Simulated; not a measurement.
# Rf⁸⁺ in [Rn] 5f10: an all-electron calculation

Wanted: eigenvalues, radial structure and energy terms of the rutherfordium ion Rf8+.

The numbers are computed with a radial shooting solver on a logarithmic mesh, Libxc functionals (Dirac Kohn-Sham, BP86, spin-unpolarised, spherical densities, point nucleus; open shells fill j = l - 1/2 first), except any that are marked as measured or tabulated.

## 1. Starting point

| Item | Value |
| --- | --- |
| element | rutherfordium (Z = 104) |
| charge | +8 |
| electrons | 96 |
| configuration | [Rn] 5f10 |

In the logs a row gives level, spin channel, occupation and eigenvalue; Etot, Ekin, Encl (electron-nucleus), Eh (Hartree) and Exc are energies, all in hartree; err is the last residual, it the number of iterations.

## 2. The run

Input:

```text
Z 104
configuration [Rn] 5f10
relativity Dirac
functional b88,p86
spin unpolarised
j_filling energy
nucleus point
c 137.035999084
```

The program printed:

```text
1s1/2   1   2.0000       -5803.75316483
2s1/2   1   2.0000       -1142.41062929
2p1/2   1   2.0000       -1104.84253702
2p3/2   1   4.0000        -839.79852024
3s1/2   1   2.0000        -302.72505101
3p1/2   1   2.0000        -285.87300124
3p3/2   1   4.0000        -222.85969481
3d3/2   1   4.0000        -197.97209976
3d5/2   1   6.0000        -186.30975649
4s1/2   1   2.0000         -85.96949914
4p1/2   1   2.0000         -78.15999753
4p3/2   1   4.0000         -60.74514935
4d3/2   1   4.0000         -48.92835750
4d5/2   1   6.0000         -45.92553408
4f5/2   1   6.0000         -30.37039992
4f7/2   1   8.0000         -29.51653157
5s1/2   1   2.0000         -23.95932480
5p1/2   1   2.0000         -20.67004209
5p3/2   1   4.0000         -15.95922691
5d3/2   1   4.0000         -11.24835972
5d5/2   1   6.0000         -10.54954573
5f5/2   1   6.0000          -5.15157285
5f7/2   1   4.0000          -5.02101411
6s1/2   1   2.0000          -7.06093395
6p1/2   1   2.0000          -5.94146014
6p3/2   1   4.0000          -4.94473208
Etot -38765.83492766628
Ekin 52036.37648062168
Encl -103889.90644346003
Eh 13692.959778675664
Exc -605.2647435035917
err 1.329258839769185e-08
it 14
```

## 3. Orbitals and density

Sizes of the orbitals, from the radial functions (bohr):

| level | occupation | energy (eV) | <r> | outermost maximum (interpolated) | 90 % within | nodes |
| --- | --- | --- | --- | --- | --- | --- |
| 1s1/2 | 2 | -157928 | 0.01119 | 0.00631 | 0.0211 | 0 |
| 2s1/2 | 2 | -31087 | 0.04608 | 0.0396 | 0.0738 | 1 |
| 2p1/2 | 2 | -30064 | 0.03659 | 0.0271 | 0.0632 | 0 |
| 2p3/2 | 4 | -22852 | 0.04864 | 0.0378 | 0.0792 | 0 |
| 3s1/2 | 2 | -8237.6 | 0.1211 | 0.113 | 0.180 | 2 |
| 3p1/2 | 2 | -7779.0 | 0.1129 | 0.104 | 0.172 | 1 |
| 3p3/2 | 4 | -6064.3 | 0.1344 | 0.125 | 0.202 | 1 |
| 3d3/2 | 4 | -5387.1 | 0.1151 | 0.0949 | 0.179 | 0 |
| 3d5/2 | 6 | -5069.7 | 0.1211 | 0.100 | 0.187 | 0 |
| 4s1/2 | 2 | -2339.3 | 0.2606 | 0.250 | 0.374 | 3 |
| 4p1/2 | 2 | -2126.8 | 0.2574 | 0.246 | 0.373 | 2 |
| 4p3/2 | 4 | -1653.0 | 0.2976 | 0.285 | 0.429 | 2 |
| 4d3/2 | 4 | -1331.4 | 0.2903 | 0.271 | 0.429 | 1 |
| 4d5/2 | 6 | -1249.7 | 0.3015 | 0.281 | 0.444 | 1 |
| 4f5/2 | 6 | -826.42 | 0.2824 | 0.233 | 0.432 | 0 |
| 4f7/2 | 8 | -803.19 | 0.2877 | 0.237 | 0.439 | 0 |
| 5s1/2 | 2 | -651.97 | 0.5236 | 0.505 | 0.737 | 4 |
| 5p1/2 | 2 | -562.46 | 0.5372 | 0.514 | 0.762 | 3 |
| 5p3/2 | 4 | -434.27 | 0.6184 | 0.589 | 0.876 | 3 |
| 5d3/2 | 4 | -306.08 | 0.6647 | 0.617 | 0.960 | 2 |
| 5d5/2 | 6 | -287.07 | 0.6903 | 0.639 | 0.997 | 2 |
| 6s1/2 | 2 | -192.14 | 1.080 | 1.02 | 1.51 | 5 |
| 6p1/2 | 2 | -161.68 | 1.158 | 1.08 | 1.63 | 4 |
| 5f5/2 | 6 | -140.18 | 0.8414 | 0.717 | 1.27 | 1 |
| 5f7/2 | 4 | -136.63 | 0.8585 | 0.730 | 1.30 | 1 |
| 6p3/2 | 4 | -134.55 | 1.337 | 1.25 | 1.88 | 4 |

The radial density on a logarithmic grid:

| r (bohr) | 4πr²ρ (e/bohr) |
| --- | --- |
| 0.000642 | 29.03 |
| 0.000989 | 47.31 |
| 0.00152 | 74.11 |
| 0.00235 | 109.3 |
| 0.00361 | 147.0 |
| 0.00557 | 172.9 |
| 0.00857 | 171.3 |
| 0.0132 | 152.2 |
| 0.0203 | 163.6 |
| 0.0313 | 204.8 |
| 0.0479 | 185.9 |
| 0.0737 | 180.9 |
| 0.114 | 198.3 |
| 0.175 | 137.6 |
| 0.270 | 149.0 |
| 0.415 | 64.85 |
| 0.639 | 53.56 |
| 0.985 | 25.43 |
| 1.52 | 7.296 |
| 2.34 | 0.3889 |

Radial Coulomb (F) and exchange (G) integrals, eV:

| integral | shells | value |
| --- | --- | --- |
| F0 | 6p3/2, 6p3/2 | 18.271 |
| F2 | 6p3/2, 6p3/2 | 10.124 |
| F0 | 6p3/2, 5f7/2 | 21.146 |
| F2 | 6p3/2, 5f7/2 | 8.827 |
| G2 | 6p3/2, 5f7/2 | 4.412 |
| G4 | 6p3/2, 5f7/2 | 3.526 |
| F0 | 6p3/2, 5f5/2 | 21.239 |
| F2 | 6p3/2, 5f5/2 | 8.719 |
| G2 | 6p3/2, 5f5/2 | 4.193 |
| G4 | 6p3/2, 5f5/2 | 3.379 |

X-ray form factor f at sin θ/λ (1/Å): 0.05: 95.39, 0.15: 90.84, 0.25: 83.29, 0.4: 70.73, 0.6: 57.22, 1: 41.10, 1.5: 29.66.

## 4. Results

```
                        quantity                   value
                    total energy     -38765.8349 hartree
exchange-correlation share of it                  1.56 %
                            −T/E                  1.3423
          highest occupied level       6p3/2, -134.55 eV
    most extended occupied level  6p3/2, <r> = 1.34 bohr
 radius at density 0.001 e/bohr³               2.68 bohr
    maxima of the radial density                       4
         ionisation energy, NIST         146 (theory) eV
```

**Reading.** 6 principal shells are occupied and 4 maxima appear in the radial density; where shells overlap, one shows as a shoulder or not at all. −T/E is 1.342: with relativity the kinetic term as defined here no longer equals −E. Minus the highest eigenvalue, 134.55 eV, is 92 % of the tabulated ionisation energy (146 eV). Spin polarisation and multiplet splitting are left out.

Timing: the run behind this took 0.27 s on one thread (processor not recorded).
